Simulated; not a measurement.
# H5N2O2Ta: reading failed and doubtful runs

4 inputs were typed for H5N2O2Ta. Each is run as it stands; the log then has to tell whether the result can be used.

Computed with an electronic-structure code, Gaussian basis. Level: the settings change from run to run.

1 further run of the same task is left out (for a known fault of the program). Runs told in other sessions of the task aren't counted.

## Step 1: The geometry

An earlier PBE0-D4 in a triple-zeta def2 set relaxation fixed the geometry. Ta takes a core potential in def2 sets; no spin-orbit term is included.

SMILES `[NH]=[Ta]([NH2])([OH])[OH]`, 10 atoms, charge 0, spin multiplicity 1.

Atoms are counted from 1 here; the program's logs count them from 0.

Bond lengths: N1–Ta2 1.769 Å, N1–H6 1.005 Å, Ta2–N3 1.986 Å, Ta2–O4 1.919 Å, Ta2–O5 1.919 Å, N3–H7 1.010 Å, N3–H8 1.007 Å, O4–H9 0.956 Å, O5–H10 0.956 Å. Angles: Ta2–N1–H6 175.6°, N1–Ta2–N3 104.6°, N1–Ta2–O4 112.0°, N1–Ta2–O5 112.0°, N3–Ta2–O4 110.3°, N3–Ta2–O5 110.3°, O4–Ta2–O5 107.7°, Ta2–N3–H7 124.0°, Ta2–N3–H8 125.6°, H7–N3–H8 110.4°, Ta2–O4–H9 131.0°, Ta2–O5–H10 131.0°.

## Step 2: Attempt 1

Input file in.yaml:

```yaml
crystal:
  periodic: [false, false, false]
  atoms:
    - {symbol: N, position_ang: [-1.082296, 1.308858, -0.522816]}
    - {symbol: Ta, position_ang: [0.057558, 0.173652, 0.249309]}
    - {symbol: N, position_ang: [0.132487, -1.446589, -1.044288]}
    - {symbol: O, position_ang: [-0.220119, -0.764346, 1.904222]}
    - {symbol: O, position_ang: [1.918200, 0.805262, 0.316163]}
    - {symbol: H, position_ang: [-1.696399, 1.890149, -0.659684]}
    - {symbol: H, position_ang: [0.659057, -2.468389, -0.859261]}
    - {symbol: H, position_ang: [-0.652916, -1.485110, -2.192026]}
    - {symbol: H, position_ang: [-1.010934, 0.064455, 2.395956]}
    - {symbol: H, position_ang: [2.140601, 1.841021, -0.133476]}
basis:
  gaussian: {orbitals: def2-mTZVPP, fitting: {mean_field: cc-pVTZ-jkfit}, final_grid: {core_spheres: 20, valence_spheres: 16, degree: 47}}
total_charge: -1
magnetization: {spin_polarized: true, initial_magnetization: 1}
hamiltonian: {xc: {name: rPW86-PBE}}
```

Launch:

```bash
$ dft run in.yaml --threads 4 --pin off --events-out ev --progress --plain --max-ram 10444MiB
```

The program printed:

```text
Functional definition: rPW86-PBE
  name "rPW86-PBE"
  cite "Murray, Lee & Langreth, J. Chem. Theory Comput. 5, 2754 (2009) doi:10.1021/ct900365q"
  cite "Perdew, Burke & Ernzerhof, Phys. Rev. Lett. 77, 3865 (1996) doi:10.1103/PhysRevLett.77.3865"
  parent pbe
  exchange = rpw86_x
  correlation = pbe_c
Error: <dir> the basis set cc-pVTZ-JKFIT has no functions for Ta
```

Run time: 0.05 s. Hardware: 4 threads of INTEL XEON PLATINUM 8581C at 2.10GHz, shared host.

Diagnosis: The program refused the input. The fitting set named has no entry for an element of this molecule. Cure: leave the fitting key out, or name a set that covers all elements and suits the basis. The input also asks for charge -1 and multiplicity 2, not those of the species named; set them back first. Its coordinates are also moved off the relaxed structure.

## Step 3: Attempt 2

Input file in.yaml:

```yaml
crystal:
  periodic: [false, false, false]
  atoms:
    - {symbol: N, position_ang: [-1.026716, 1.293422, -0.433606]}
    - {symbol: Ta, position_ang: [0.115228, 0.109567, 0.218334]}
    - {symbol: N, position_ang: [-0.009138, -1.438063, -1.019879]}
    - {symbol: O, position_ang: [-0.345743, -0.425215, 2.002335]}
    - {symbol: O, position_ang: [1.909051, 0.789086, 0.258044]}
    - {symbol: H, position_ang: [-1.655271, 2.013116, -0.745165]}
    - {symbol: H, position_ang: [0.527654, -2.287542, -0.917233]}
    - {symbol: H, position_ang: [-0.604724, -1.495128, -1.829733]}
    - {symbol: Xx, position_ang: [-1.105275, -0.216186, 2.543478]}
    - {symbol: H, position_ang: [2.278133, 1.605843, -0.073775]}
basis:
  gaussian: {orbitals: def2-SVPD}
hamiltonian: {xc: {name: BHLYP}}
output: {forces: true}
```

Launched as before.

The program printed:

```text
Error: YAML parse error: error: line 12 column 16: `Xx` is not an element symbol (H … Og, case-exact)
  --> <input>:12:16
   |
10 |     - {symbol: H, position_ang: [0.527654, -2.287542, -0.917233]}
11 |     - {symbol: H, position_ang: [-0.604724, -1.495128, -1.829733]}
12 |     - {symbol: Xx, position_ang: [-1.105275, -0.216186, 2.543478]}
   |                ^ `Xx` is not an element symbol (H … Og, case-exact)
13 |     - {symbol: H, position_ang: [2.278133, 1.605843, -0.073775]}
14 | basis:
   |
```

Run time: 0.05 s. Hardware: 4 threads of INTEL XEON PLATINUM 8581C at 2.10GHz, shared host.

**Diagnosis.** Refused before any calculation. An element symbol is wrong. To mend it, correct the symbol.

## Step 4: Attempt 3

Input file in.yaml:

```yaml
crystal:
  periodic: [false, false, false]
  atoms:
    - {symbol: N, position_ang: [-1.026716, 1.293422, -0.433606]}
    - {symbol: Ta, position_ang: [0.115228, 0.109567, 0.218334]}
    - {symbol: N, position_ang: [-0.009138, -1.438063, -1.019879]}
    - {symbol: O, position_ang: [-0.345743, -0.425215, 2.002335]}
    - {symbol: O, position_ang: [1.909051, 0.789086, 0.258044]}
    - {symbol: H, position_ang: [-1.655271, 2.013116, -0.745165]}
    - {symbol: H, position_ang: [0.527654, -2.287542, -0.917233]}
    - {symbol: H, position_ang: [-0.604724, -1.495128, -1.829733]}
    - {symbol: H, position_ang: [-1.105275, -0.216186, 2.543478]}
    - {symbol: H, position_ang: [2.278133, 1.605843, -0.073775]}
basis:
  gaussian: {orbitals: def2-TZVPPP, point_charges: [{charge: 1.00, position_ang: [6.103, 0.170, 0.735]}]}
magnetization: {spin_polarized: true, initial_magnetization: 0}
hamiltonian: {xc: {name: revPBE0}, dispersion: d4}
```

The command is unchanged.

The program printed:

```text
Error: <dir> can't be read: No such file or directory (os error 2)
```

Run time: 0.05 s. Hardware: 4 threads of INTEL XEON PLATINUM 8581C at 2.10GHz, shared host.

What is wrong: The run ended at the input check. The line that matters: «<dir> can't be read: No such file or directory (os error 2)» The basis set isn't in the library under that name. Fix: name a listed orbital basis.

## Step 5: Attempt 4

Input file in.yaml:

```yaml
crystal:
  periodic: [false, false, false]
  atoms:
    - {symbol: N, position_ang: [-1.971764, 2.609526, -0.872071]}
    - {symbol: Ta, position_ang: [0.423804, 0.229757, 0.279539]}
    - {symbol: N, position_ang: [0.165969, -2.466098, -2.209791]}
    - {symbol: O, position_ang: [-0.691813, -0.987182, 3.956369]}
    - {symbol: O, position_ang: [3.700708, 1.377403, 0.528991]}
    - {symbol: H, position_ang: [-2.977014, 3.735835, -1.401676]}
    - {symbol: H, position_ang: [0.977169, -4.439130, -1.841416]}
    - {symbol: H, position_ang: [-1.341586, -2.851656, -3.693499]}
    - {symbol: H, position_ang: [-1.782912, -0.604725, 4.745637]}
    - {symbol: H, position_ang: [4.177079, 3.157299, -0.251954]}
basis:
  gaussian: {orbitals: def2-SVPD}
total_charge: -1
magnetization: {spin_polarized: true, initial_magnetization: 1}
hamiltonian: {xc: {name: LC-wPBE}}
output: {forces: true}
```

The command is unchanged.

The program printed:

```text
Functional definition: LC-wPBE
  name "LC-wPBE"
  cite "Vydrov & Scuseria, J. Chem. Phys. 125, 234109 (2006) doi:10.1063/1.2409292"
  cite "Heyd & Scuseria, J. Chem. Phys. 120, 7274 (2004) doi:10.1063/1.1668634"
  cite "Ernzerhof & Perdew, J. Chem. Phys. 109, 3313 (1998) doi:10.1063/1.476928"
  cite "Perdew, Burke & Ernzerhof, Phys. Rev. Lett. 77, 3865 (1996) doi:10.1103/PhysRevLett.77.3865"
  parent pbe
  parameter omega = 0.4/bohr
  exchange = pbe_x_sr(omega) + exact_x_lr(omega)
  correlation = pbe_c
1356 factors; their error is unknown
619 factors; integrals over basis functions are off by at most 6.4e-5 eV
mean field evaluation 1: about -8611.0358 eV, gradient 7.2e1 eV
mean field evaluation 2: about -7578.1402 eV, gradient 2.7e2 eV
mean field evaluation 4: about -8602.6326 eV, gradient 7.8e1 eV
mean field evaluation 8: about -8661.9700 eV, gradient 9.9e0 eV
mean field evaluation 16: about -8668.5709 eV, gradient 3.1e-1 eV
mean field evaluation 32: about -8668.5830 eV, gradient 6.3e-5 eV
mean field evaluation 64: about -8618.9913 eV, gradient 4.3e1 eV
mean field evaluation 96: about -8617.2783 eV, gradient 4.4e1 eV
mean field evaluation 128: about -8591.7231 eV, gradient 5.0e1 eV
mean field evaluation 160: about -8589.9490 eV, gradient 5.1e1 eV
mean field evaluation 192: about -8643.9679 eV, gradient 3.6e1 eV
mean field evaluation 224: about -8632.1458 eV, gradient 3.8e1 eV
mean field evaluation 256: about -8636.6029 eV, gradient 4.0e1 eV
mean field evaluation 288: about -8647.5892 eV, gradient 3.6e1 eV
mean field evaluation 320: about -8648.7148 eV, gradient 3.6e1 eV
mean field evaluation 352: about -8636.4464 eV, gradient 4.1e1 eV
mean field evaluation 384: about -8636.7981 eV, gradient 4.2e1 eV
mean field evaluation 416: about -8631.0236 eV, gradient 4.0e1 eV
mean field evaluation 448: about -8631.1708 eV, gradient 4.0e1 eV
mean field evaluation 480: about -8662.9695 eV, gradient 2.5e0 eV
mean field evaluation 512: about -8667.6812 eV, gradient 8.7e-5 eV
mean field evaluation 544: about -8668.1263 eV, gradient 1.6e0 eV
mean field evaluation 576: about -8643.7945 eV, gradient 6.5e1 eV
mean field evaluation 608: about -8668.4837 eV, gradient 1.6e-2 eV
mean field evaluation 640: about -8669.1680 eV, gradient 1.4e-1 eV
Error: SIGTERM received: run cancelled behind 663 evaluations of the mean field
```

Wall time 91 s (4 threads of INTEL XEON PLATINUM 8581C at 2.10GHz, shared host).

What is wrong: Time ran out. The coordinates are in bohr but typed as ångström. The shortest distance is 1.40 Å (O4–H9), against 0.96 Å in the relaxed molecule. It also asks for charge -1 and multiplicity 2, another species or state than the molecule above. Fix: take the coordinates from the file in ångström, and set charge and spin to those of the species named.

## Step 6: Summary

```
attempt                  level    ended                                                               cause    time
      1  rPW86-PBE/def2-mTZVPP  refused  the fitting set named has no entry for an element of this molecule  0.05 s
      2        BHLYP/def2-SVPD  refused                                          an element symbol is wrong  0.05 s
      3    revPBE0/def2-TZVPPP  refused                  the basis set isn't in the library under that name  0.05 s
      4      LC-wPBE/def2-SVPD  timeout                   the coordinates are in bohr but typed as ångström    91 s
```

In words: 3 refused, 1 timeout. A refusal costs next to no computing time.

Hardware for the timed run behind this: 4 threads of Intel Xeon Platinum 8581C. The machine was shared with other jobs. The program was a development build.
